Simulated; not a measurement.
# Ba2HN: rattled cells

Aim: for Ba2HN, compute energies and forces of randomly disturbed cells.

Method: DFT PBE, scalar-relativistic, plane waves, PAW.

2 further runs of the same task are left out: 2 set aside as unsound or not needed.

**1. The structure to begin with**

It takes space group R-3m (No. 166, trigonal). The conventional cell has a = 4.026 Å, b = 4.026 Å, c = 20.493 Å, α = 90.00°, β = 90.00°, γ = 120.00°. Around Ba (site symmetry 3m) lie 3 N at 2.77 Å and 3 H at 3.01 Å. Around H (site symmetry -3m) lie 6 Ba at 3.01 Å. N (site symmetry -3m) has 6 Ba at 2.77 Å as nearest neighbours.

As a file:

```
CELL_PARAMETERS angstrom
2.01300 1.16221 6.83100
-2.01300 1.16221 6.83100
0.00000 -2.32441 6.83100
ATOMIC_POSITIONS crystal
Ba 0.24004 0.24004 0.24004
Ba 0.75996 0.75996 0.75996
H 0.00000 0.00000 0.00000
N 0.50000 0.50000 0.50000
```

No relaxation comes first: the listed cell is the starting point.

**2. The reference cell**

Reference values: F = -12300.9898 eV; pressure 0.19 GPa; largest force 0.069 eV/Å; gap on the mesh 1.16 eV. It was computed beforehand with the settings of the runs below.

**3. Setting up rattled cells**

All atoms are moved at random with no net shift, in some cells together with a random strain.

**4. Point rms move = 0.038 Å**

Input file input.yaml:

```yaml
crystal:
  lattice:
    - [2.0029653038, 1.2109730259, 6.8142895554]
    - [-2.0061945747, 1.2532523101, 6.808047903]
    - [0.0350002987, -2.2374956023, 6.7725935972]
  atoms:
    - { symbol: Ba, position: [0.2440907949, 0.2369873092, 0.2395996898] }
    - { symbol: Ba, position: [0.7578354692, 0.7619327015, 0.762193328] }
    - { symbol: H, position: [-0.0039620954, 0.0142255798, -0.0083921956] }
    - { symbol: "N", position: [0.5020358314, 0.4868544095, 0.5065991777] }
basis:
  ecutwfc: 420
kpoints:
  mp_grid: { grid: [9, 9, 9] }
hamiltonian:
  xc: pbe
scf:
  occupations: { method: gaussian, width: 0.05 }
output:
  forces: true
  stress: true
  eigenvalues: true
```

Run with:

```
$ dft run input.yaml --threads 2 --pin off --max-ram 2560MiB --backend cpu --events-out ev --progress --plain --runs-dir out
```

The log of the run:

```text
Warning: RAYON_NUM_THREADS=2 ignored (pool sized by the plan → 2); use --threads N
basis.fft_grid_basis auto: the FFT boxes are laid along the combinations [[1, 0, -1], [-1, 1, 0], [0, 0, 1]] of the cell's own vectors, 3.971, 4.009 and 7.133 Å long. The dense box has 27×27×48 points. Along the cell's own vectors, as sized, it would have 50×50×48, 3.43 times as many. basis.fft_grid_basis: typed keeps the cell's own vectors: state it where this run's energies or levels are differenced outside the engine with another run's, or held beside a run that keeps those vectors.
Engine: dft, aarch64-unknown-linux-gnu
Pseudopotentials: kind: paw
Pseudopotential: Ba, paw, valence charge 10, recommended cutoff 420 eV (normal), Ba.paw
Pseudopotential: H, paw, valence charge 1, recommended cutoff 420 eV (normal), H.paw
Pseudopotential: N, paw, valence charge 5, recommended cutoff 420 eV (normal), N.paw
Functional definition: PBE
  parameter kappa = 0.804
  parameter beta = 0.06672455060314922
  exchange = pbe_x(kappa = kappa, mu = beta*pi^2/3)
  correlation = pbe_c(beta = beta)
Crystal: 4 atoms, lattice volume = 94.543 Å³
Basis set: ecut = 420 eV, 1855 PW (Γ), FFT grids on a1−a3, −a1+a2, a3, exchange–correlation on 54×54×96 points (8 copies of the dense FFT grid, shifted against one another)
Bands: 17, of which v1, the nominal top of the filled ones, is band 13 counted from 1 (12 counted from 0)
Symmetry: 1 space group operations
Space group: P1 (ITA 1), of the structure as read, at distance tolerance 4.6e-5 Å
k-points: 365 of 729 (time reversal used)
Non-local potential: Ba, projectors of the file, l = 0: 3, l = 1: 2, l = 2: 2, l = 3: 2
Non-local potential: H, projectors of the file, l = 0: 2, l = 1: 1
Non-local potential: N, projectors of the file, l = 0: 2, l = 1: 2, l = 2: 1
PAW form: soft (Blöchl's): semilocal exchange-correlation on the pseudo side does not see the compensation charge
PAW one-centre angular grid: Ba, 194 points (default); XC on 64 Gauss nodes
PAW one-centre angular grid: H, 110 points (default); XC on 64 Gauss nodes
PAW one-centre angular grid: N, 110 points (default); XC on 64 Gauss nodes
Initial density: superposition of atomic densities (neutral atoms: chi_scale 0, normalization atom), corrected by the library's trained network
Initial wavefunctions: pseudopotential atomic-orbital guess
Functional: x = pbe(κ = 0.804, μ = 0.2195149727645171), c = pbe(β = 0.06672455060314922)
SCF iter   1: F=—  HF=-12300.968766 eV  |F-HF|=—  |Δ(HF+E_count)|=         —  Δρ=1.55e-3  dr2=2.19e-3  ethr=1.77e-3  ⟨swp⟩=6.9  Hψ=38515  notcnv=0
preconditioner: auto → Resta (q_TF=auto, 2.200 Å⁻¹)  ε∞=3.7  [insulator: Δε(μ)=1.040 eV  Ē_g=10.921 eV  σ=0.050 eV  W_gap=1.00  n_scr=20 (ndim 8)  ℏωp=17.9 eV  f_vac=0.000  D(μ)=0.00/eV (n_scr^D=0)  ε∞_Penn≈3.7]
SCF iter   2: F=—  HF=-12300.968584 eV  |F-HF|=—  |Δ(HF+E_count)|=   1.81e-4  Δρ=8.05e-4  dr2=1.09e-3  ethr=8.43e-6  ⟨swp⟩=2.0  Hψ=12412  notcnv=0
SCF iter   3: F=—  HF=-12300.968696 eV  |F-HF|=—  |Δ(HF+E_count)|=   1.11e-4  Δρ=5.34e-4  dr2=3.29e-4  ethr=4.19e-6  ⟨swp⟩=2.0  Hψ=7665  notcnv=0
SCF iter   4: F=—  HF=-12300.968783 eV  |F-HF|=—  |Δ(HF+E_count)|=   8.76e-5  Δρ=3.89e-4  dr2=1.73e-4  ethr=1.27e-6  ⟨swp⟩=2.4  Hψ=9802  notcnv=0
SCF iter   5: F=—  HF=-12300.968766 eV  |F-HF|=—  |Δ(HF+E_count)|=   1.71e-5  Δρ=9.59e-5  dr2=1.05e-5  ethr=6.64e-7  ⟨swp⟩=2.0  Hψ=7700  notcnv=0
SCF iter   6: F=—  HF=-12300.968772 eV  |F-HF|=—  |Δ(HF+E_count)|=   5.98e-6  Δρ=1.51e-5  dr2=2.73e-7  ethr=4.06e-8  ⟨swp⟩=2.5  Hψ=10590  notcnv=0
SCF iter   7: F=-12300.968772 eV  HF=-12300.968772 eV  |F-HF|=7.54e-9  |Δ(HF+E_count)|=   2.86e-7  Δρ=2.57e-6  dr2=1.05e-8  ethr=3.85e-10  ⟨swp⟩=6.1  Hψ=30246  notcnv=0
SCF 1 converged in 7 iterations: F = -12300.968772 eV  dr2 = 1.05e-8
SCF converged after 7 iterations
Free energy (F): -12300.968772 eV
Harris-Foulkes:  -12300.968772 eV  (|F-HF|=7.54e-9)
Internal energy: -12300.968772 eV  (E = F + TS)
E sigma→0 (E₀):  -12300.968772 eV
Fermi energy:    8.491681 eV
--- Per-component energies (eV) ---
  E_band       = -75.853698
  E_kinetic    = 480.336450
  E_local      = -897.670233  (includes V_loc(G=0)·N_el)
  E_nonlocal   = 161.640162
  E_hartree    = 315.897605
  E_xc         = -406.955967
  E_vxc        = -361.552986  (∫ρ·V_xc dr)
  E_paw        = -10578.814948  (= ΣΔE_a)
  E_vpaw       = -90.401030  (= ΣTr[D̂ρ^β])
  E_aug_tail   = -0.001015  (compensation charges beyond the density's cutoff)
  E_ewald      = -1375.400826
  E_smearing   = -0.000000  (= −TS)
  E_closure    = -0.000000  (closes the sum)
  Σ components = -12300.968772   (vs F -12300.968772, Δ=0.00e0)
--- Forces (eV/Å), atoms counted from 1 ---
  atom   1  Ba    -0.05145705    -0.05103912    -0.01943503
  atom   2  Ba     0.04842013     0.05811161    -0.16249719
  atom   3  H      0.04359326    -0.04405790    -0.05790552
  atom   4  N     -0.04055767     0.03698785     0.23981884
  max |Σ_I F_I| component: 1.89e-5 eV/Å
--- Stress (GPa, compression-positive) ---
        0.755801       0.496556      -0.195325
        0.496556       0.876904      -0.673867
       -0.195325      -0.673867       1.336668
  P = ⅓ Tr σ = 0.9898 GPa (9.898 kbar)
--- Band table (eV; the first three rows and the last of 365) ---
  k-point 0: bands = ["-19.0394", "-18.7773", "-5.5608", "-3.8552", "-3.8037", "-3.6871", "-3.6103", "-3.5943", "-2.0285", "5.0154", "6.4050", "7.1735", "7.2670", "11.0143", "11.2822", "11.4291", "11.6178"]
  k-point 1: bands = ["-19.0225", "-18.7676", "-5.5179", "-3.9864", "-3.8869", "-3.7921", "-3.6869", "-3.6242", "-1.9115", "4.9868", "6.6032", "7.2794", "7.4051", "10.6426", "11.2733", "11.4154", "11.6408"]
  k-point 2: bands = ["-18.9788", "-18.7430", "-5.4414", "-4.3573", "-4.1065", "-3.9707", "-3.7308", "-3.6834", "-1.7916", "5.0940", "6.9828", "7.4226", "7.5525", "10.1014", "10.8028", "11.3429", "11.9508"]
  k-point 364: bands = ["-18.8852", "-18.6965", "-5.6007", "-4.7716", "-4.1830", "-4.1334", "-3.9592", "-3.8017", "-1.9462", "5.3837", "7.0654", "7.5079", "7.8933", "9.3914", "10.3376", "11.4120", "12.5305"]
```

Wall time 49 s (2 threads of Arm Neoverse N1, shared host); peak memory 0.82 GiB.

**5. Point rms move = 0.235 Å**

Input file input.yaml:

```yaml
crystal:
  lattice:
    - [2.0130003733, 1.1622063074, 6.831]
    - [-2.0130003733, 1.1622063074, 6.831]
    - [0.0, -2.3244126148, 6.831]
  atoms:
    - { symbol: Ba, position: [0.2275307968, 0.2866758618, 0.2080139751] }
    - { symbol: Ba, position: [0.7250348293, 0.7693958219, 0.7844479803] }
    - { symbol: H, position: [0.0734958509, -0.000932605, -0.0461064715] }
    - { symbol: "N", position: [0.4739385229, 0.4448609213, 0.553644516] }
basis:
  ecutwfc: 420
kpoints:
  mp_grid: { grid: [9, 9, 9] }
hamiltonian:
  xc: pbe
scf:
  occupations: { method: gaussian, width: 0.05 }
output:
  forces: true
  stress: true
  eigenvalues: true
```

Run with:

```
$ dft run input.yaml --threads 2 --pin off --max-ram 2560MiB --backend cpu --events-out ev --progress --plain --runs-dir out
```

The log of the run:

```text
Warning: RAYON_NUM_THREADS=2 ignored (pool sized by the plan → 2); use --threads N
basis.fft_grid_basis auto: the FFT boxes are laid along the combinations [[1, 0, -1], [0, 1, -1], [0, 0, 1]] of the cell's own vectors, 4.026, 4.026 and 7.216 Å long. The dense box has 27×27×50 points. Along the cell's own vectors, as sized, it would have 50×50×50, 3.43 times as many. basis.fft_grid_basis: typed keeps the cell's own vectors: state it where this run's energies or levels are differenced outside the engine with another run's, or held beside a run that keeps those vectors.
[... 10 set-up lines as earlier in the session ...]
Crystal: 4 atoms, lattice volume = 95.888 Å³
Basis set: ecut = 420 eV, 1895 PW (Γ), FFT grids on a1−a3, a2−a3, a3, exchange–correlation on 54×54×100 points (8 copies of the dense FFT grid, shifted against one another)
Bands: 17, of which v1, the nominal top of the filled ones, is band 13 counted from 1 (12 counted from 0)
[... 2 set-up lines as earlier in the session ...]
k-points: 365 of 729 (time reversal used)
[... 10 set-up lines as earlier in the session ...]
SCF iter   1: F=—  HF=-12300.727808 eV  |F-HF|=—  |Δ(HF+E_count)|=         —  Δρ=1.90e-3  dr2=4.05e-3  ethr=1.77e-3  ⟨swp⟩=7.1  Hψ=38881  notcnv=0
preconditioner: auto → Resta (q_TF=auto, 2.195 Å⁻¹)  ε∞=3.7  [insulator: Δε(μ)=0.894 eV  Ē_g=10.840 eV  σ=0.050 eV  W_gap=1.00  n_scr=22 (ndim 8)  ℏωp=17.8 eV  f_vac=0.000  D(μ)=0.00/eV (n_scr^D=0)  ε∞_Penn≈3.7]
SCF iter   2: F=—  HF=-12300.727397 eV  |F-HF|=—  |Δ(HF+E_count)|=   4.11e-4  Δρ=9.72e-4  dr2=1.16e-3  ethr=1.56e-5  ⟨swp⟩=2.2  Hψ=13050  notcnv=0
SCF iter   3: F=—  HF=-12300.727659 eV  |F-HF|=—  |Δ(HF+E_count)|=   2.62e-4  Δρ=3.73e-4  dr2=1.52e-4  ethr=4.48e-6  ⟨swp⟩=3.0  Hψ=10797  notcnv=0
SCF iter   4: F=—  HF=-12300.727768 eV  |F-HF|=—  |Δ(HF+E_count)|=   1.09e-4  Δρ=2.74e-4  dr2=9.78e-5  ethr=5.83e-7  ⟨swp⟩=2.0  Hψ=8036  notcnv=0
SCF iter   5: F=—  HF=-12300.727761 eV  |F-HF|=—  |Δ(HF+E_count)|=   7.14e-6  Δρ=1.63e-4  dr2=4.32e-5  ethr=3.76e-7  ⟨swp⟩=2.0  Hψ=8030  notcnv=0
SCF iter   6: F=—  HF=-12300.727761 eV  |F-HF|=—  |Δ(HF+E_count)|=   1.21e-7  Δρ=6.13e-5  dr2=6.65e-6  ethr=1.66e-7  ⟨swp⟩=2.0  Hψ=6900  notcnv=0
SCF iter   7: F=—  HF=-12300.727762 eV  |F-HF|=—  |Δ(HF+E_count)|=   5.98e-7  Δρ=1.29e-5  dr2=3.39e-7  ethr=2.56e-8  ⟨swp⟩=2.0  Hψ=7446  notcnv=0
SCF iter   8: F=-12300.727762 eV  HF=-12300.727762 eV  |F-HF|=2.82e-10  |Δ(HF+E_count)|=   6.90e-8  Δρ=1.53e-6  dr2=4.02e-9  ethr=3.85e-10  ⟨swp⟩=5.3  Hψ=30428  notcnv=0
SCF 1 converged in 8 iterations: F = -12300.727762 eV  dr2 = 4.02e-9
SCF converged after 8 iterations
Free energy (F): -12300.727762 eV
Harris-Foulkes:  -12300.727762 eV  (|F-HF|=2.82e-10)
Internal energy: -12300.727762 eV  (E = F + TS)
E sigma→0 (E₀):  -12300.727762 eV
Fermi energy:    8.254313 eV
--- Per-component energies (eV) ---
  E_band       = -79.983252
  E_kinetic    = 480.312038
  E_local      = -905.835506  (includes V_loc(G=0)·N_el)
  E_nonlocal   = 161.847799
  E_hartree    = 317.748476
  E_xc         = -406.818833
  E_vxc        = -361.380877  (∫ρ·V_xc dr)
  E_paw        = -10578.842835  (= ΣΔE_a)
  E_vpaw       = -90.421394  (= ΣTr[D̂ρ^β])
  E_aug_tail   = -0.001017  (compensation charges beyond the density's cutoff)
  E_ewald      = -1369.137885
  E_smearing   = -0.000000  (= −TS)
  E_closure    = -0.000000  (closes the sum)
  Σ components = -12300.727762   (vs F -12300.727762, Δ=0.00e0)
--- Forces (eV/Å), atoms counted from 1 ---
  atom   1  Ba    -0.12208636    -0.08617928    -0.34781834
  atom   2  Ba     0.38865897     0.01245507    -0.31485966
  atom   3  H     -0.18680548    -0.27363261    -0.61462558
  atom   4  N     -0.07977190     0.34736434     1.27729765
  max |Σ_I F_I| component: 7.52e-6 eV/Å
--- Stress (GPa, compression-positive) ---
        2.583879      -0.414207      -0.506352
       -0.414207      -0.026560       0.276098
       -0.506352       0.276098       0.928170
  P = ⅓ Tr σ = 1.1618 GPa (11.618 kbar)
--- Band table (eV; the first three rows and the last of 365) ---
  k-point 0: bands = ["-19.5612", "-18.5601", "-5.7647", "-4.4507", "-4.3609", "-3.8925", "-3.4425", "-3.4009", "-2.0573", "4.9146", "6.2579", "7.0475", "7.1495", "10.1154", "11.0514", "11.2631", "11.7536"]
  k-point 1: bands = ["-19.5484", "-18.5476", "-5.7250", "-4.5152", "-4.4748", "-3.9117", "-3.6195", "-3.4317", "-1.9442", "4.9004", "6.4288", "7.1555", "7.2603", "9.9853", "10.8455", "11.3104", "11.5993"]
  k-point 2: bands = ["-19.5158", "-18.5155", "-5.6543", "-4.8081", "-4.5474", "-4.1120", "-3.8182", "-3.5036", "-1.8196", "4.9970", "6.7826", "7.3011", "7.3929", "9.6141", "10.4755", "11.1914", "11.7990"]
  k-point 364: bands = ["-19.4528", "-18.4534", "-5.8367", "-5.0842", "-4.6264", "-4.4452", "-3.9383", "-3.6549", "-1.8572", "5.2841", "6.9309", "7.2775", "7.6932", "9.2531", "10.2021", "11.1570", "12.0356"]
```

Run time: 56 s. Hardware: 2 threads of Arm Neoverse N1, shared host; peak memory 0.82 GiB.

**6. Point rms move = 0.289 Å**

Input file input.yaml:

```yaml
crystal:
  lattice:
    - [2.0038458241, 1.1937659946, 6.6870242524]
    - [-2.0815266514, 1.2534742557, 6.6997571197]
    - [0.0128684574, -2.1926486283, 6.6500752141]
  atoms:
    - { symbol: Ba, position: [0.2809820371, 0.2046761167, 0.2144857009] }
    - { symbol: Ba, position: [0.7230282155, 0.7714055464, 0.8086672545] }
    - { symbol: H, position: [0.0873508451, -0.0112603536, -0.0503851383] }
    - { symbol: "N", position: [0.4086389023, 0.5351786905, 0.5272321829] }
basis:
  ecutwfc: 420
kpoints:
  mp_grid: { grid: [9, 9, 9] }
hamiltonian:
  xc: pbe
scf:
  occupations: { method: gaussian, width: 0.05 }
output:
  forces: true
  stress: true
  eigenvalues: true
  write_density: true
  write_potential: true
  elf: true
  volumetric_format: npy
```

Run with:

```
$ dft run input.yaml --threads 2 --pin off --max-ram 2560MiB --backend cpu --events-out ev --progress --plain --runs-dir out
```

The log of the run:

```text
Warning: RAYON_NUM_THREADS=2 ignored (pool sized by the plan → 2); use --threads N
basis.fft_grid_basis auto: the FFT boxes are laid along the combinations [[1, -1, 0], [1, 0, 0], [-1, 0, 1]] of the cell's own vectors, 4.086, 7.082 and 3.929 Å long. The dense box has 30×48×27 points. Along the cell's own vectors, as sized, it would have 48×48×48, 2.84 times as many. basis.fft_grid_basis: typed keeps the cell's own vectors: state it where this run's energies or levels are differenced outside the engine with another run's, or held beside a run that keeps those vectors. Those combinations have planes normal to reciprocal vector 3, as the cell's own vectors have. Each planar average written beside output.write_density, output.write_potential has a row for each plane of the box: 27. The volumetric files lie along those combinations, not along the cell's own vectors: a cube or XSF file states them, and fields.json those of NumPy files.
[... 10 set-up lines as earlier in the session ...]
Crystal: 4 atoms, lattice volume = 93.180 Å³
Basis set: ecut = 420 eV, 1825 PW (Γ), FFT grids on a1−a2, a1, −a1+a3, exchange–correlation on 60×96×54 points (8 copies of the dense FFT grid, shifted against one another)
Bands: 17, of which v1, the nominal top of the filled ones, is band 13 counted from 1 (12 counted from 0)
[... 1 set-up line as earlier in the session ...]
Space group: P1 (ITA 1), of the structure as read, at distance tolerance 4.5e-5 Å
k-points: 365 of 729 (time reversal used)
[... 10 set-up lines as earlier in the session ...]
SCF iter   1: F=—  HF=-12300.314562 eV  |F-HF|=—  |Δ(HF+E_count)|=         —  Δρ=2.18e-3  dr2=6.79e-3  ethr=1.77e-3  ⟨swp⟩=7.4  Hψ=41175  notcnv=0
preconditioner: auto → Resta (q_TF=auto, 2.205 Å⁻¹)  ε∞=3.7  [insulator: Δε(μ)=0.782 eV  Ē_g=10.949 eV  σ=0.050 eV  W_gap=1.00  n_scr=20 (ndim 8)  ℏωp=18.0 eV  f_vac=0.002  D(μ)=0.00/eV (n_scr^D=0)  ε∞_Penn≈3.7]
SCF iter   2: F=—  HF=-12300.313354 eV  |F-HF|=—  |Δ(HF+E_count)|=   1.21e-3  Δρ=1.18e-3  dr2=1.66e-3  ethr=2.61e-5  ⟨swp⟩=2.2  Hψ=13171  notcnv=0
SCF iter   3: F=—  HF=-12300.313777 eV  |F-HF|=—  |Δ(HF+E_count)|=   4.23e-4  Δρ=9.40e-4  dr2=1.24e-3  ethr=6.38e-6  ⟨swp⟩=3.0  Hψ=10483  notcnv=0
SCF iter   4: F=—  HF=-12300.313672 eV  |F-HF|=—  |Δ(HF+E_count)|=   1.05e-4  Δρ=2.88e-4  dr2=8.89e-5  ethr=4.79e-6  ⟨swp⟩=2.0  Hψ=7700  notcnv=0
SCF iter   5: F=—  HF=-12300.313687 eV  |F-HF|=—  |Δ(HF+E_count)|=   1.57e-5  Δρ=8.16e-5  dr2=8.04e-6  ethr=3.42e-7  ⟨swp⟩=2.0  Hψ=7720  notcnv=0
SCF iter   6: F=—  HF=-12300.313695 eV  |F-HF|=—  |Δ(HF+E_count)|=   7.30e-6  Δρ=1.89e-5  dr2=3.90e-7  ethr=3.09e-8  ⟨swp⟩=2.7  Hψ=10294  notcnv=0
SCF iter   7: F=-12300.313695 eV  HF=-12300.313695 eV  |F-HF|=2.98e-8  |Δ(HF+E_count)|=   6.63e-7  Δρ=3.57e-6  dr2=2.09e-8  ethr=3.85e-10  ⟨swp⟩=10.5  Hψ=52541  notcnv=0
SCF 1 converged in 7 iterations: F = -12300.313695 eV  dr2 = 2.09e-8
SCF converged after 7 iterations
Free energy (F): -12300.313695 eV
Harris-Foulkes:  -12300.313695 eV  (|F-HF|=2.98e-8)
Internal energy: -12300.313695 eV  (E = F + TS)
E sigma→0 (E₀):  -12300.313695 eV
Fermi energy:    8.693951 eV
--- Per-component energies (eV) ---
  E_band       = -74.054501
  E_kinetic    = 485.504521
  E_local      = -1008.298679  (includes V_loc(G=0)·N_el)
  E_nonlocal   = 162.600636
  E_hartree    = 370.351441
  E_xc         = -408.432810
  E_vxc        = -363.581947  (∫ρ·V_xc dr)
  E_paw        = -10579.400233  (= ΣΔE_a)
  E_vpaw       = -90.980631  (= ΣTr[D̂ρ^β])
  E_aug_tail   = -0.001001  (compensation charges beyond the density's cutoff)
  E_ewald      = -1322.637570
  E_smearing   = -0.000000  (= −TS)
  E_closure    = -0.000000  (closes the sum)
  Σ components = -12300.313695   (vs F -12300.313695, Δ=0.00e0)
--- Forces (eV/Å), atoms counted from 1 ---
  atom   1  Ba    -0.01182318    -0.09018048     1.30470695
  atom   2  Ba    -0.14413700     0.36336129    -2.19361978
  atom   3  H     -0.37049108    -0.19805720    -0.58879188
  atom   4  N      0.52645999    -0.07512062     1.47764774
  max |Σ_I F_I| component: 5.70e-5 eV/Å
--- Stress (GPa, compression-positive) ---
        4.783720       2.128287       1.072516
        2.128287       5.951115      -0.953430
        1.072517      -0.953429       7.200055
  P = ⅓ Tr σ = 5.9783 GPa (59.783 kbar)
--- Band table (eV; the first three rows and the last of 365) ---
  k-point 0: bands = ["-19.2897", "-18.2069", "-5.8477", "-4.2320", "-4.0193", "-3.4933", "-3.1282", "-3.0550", "-1.8707", "5.3886", "6.1757", "6.5869", "6.9099", "10.4583", "11.0568", "11.4406", "12.3551"]
  k-point 1: bands = ["-19.2722", "-18.1927", "-5.8331", "-4.3066", "-4.2074", "-3.5236", "-3.3150", "-3.1044", "-1.6307", "5.3176", "6.3515", "6.7345", "7.1744", "10.3038", "11.0710", "11.4463", "12.0934"]
  k-point 2: bands = ["-19.2277", "-18.1564", "-5.8439", "-4.6677", "-4.3735", "-3.8130", "-3.4132", "-3.1728", "-1.3483", "5.4075", "6.7824", "7.0006", "7.5507", "9.8594", "11.1367", "11.5242", "11.7726"]
  k-point 364: bands = ["-19.1452", "-18.1010", "-6.1436", "-5.1671", "-4.3343", "-4.0100", "-3.5032", "-3.2902", "-1.4658", "5.8537", "6.7589", "7.3677", "8.0625", "9.9410", "10.5108", "11.8056", "12.4069"]
```

It took 75 s on 2 threads of Arm Neoverse N1, shared host.

The SCF converged, but the job hit its time limit in the analysis after it, so its record is incomplete and it isn't used below.

**7. The scan collected**

The scan, with free energies counted from the undisturbed cell:

```
rms move (Å)  ΔE (meV/atom)  largest force (eV/Å)  shortest distance (Å)  pressure (GPa)  gap on the mesh (eV)
       0.000            0.0                  0.07                   2.77             0.2                  1.16
       0.038            5.3                  0.25                   2.72             1.0                  1.04
       0.235           65.5                  1.33                   2.51             1.2                  0.89
```

**8. Summary of results**

| quantity | value |
| --- | --- |
| costliest cell | 65.5 meV/atom at an rms move of 0.235 Å |

The cost runs from 5.3 to 65.5 meV/atom. Energy over the square of the rms move lies between 1.2 and 3.7 eV/Å² per atom; a harmonic solid under isotropic random moves would keep it roughly constant, while strain and close contacts change it. The gap on the mesh stays between 0.89 and 1.16 eV.
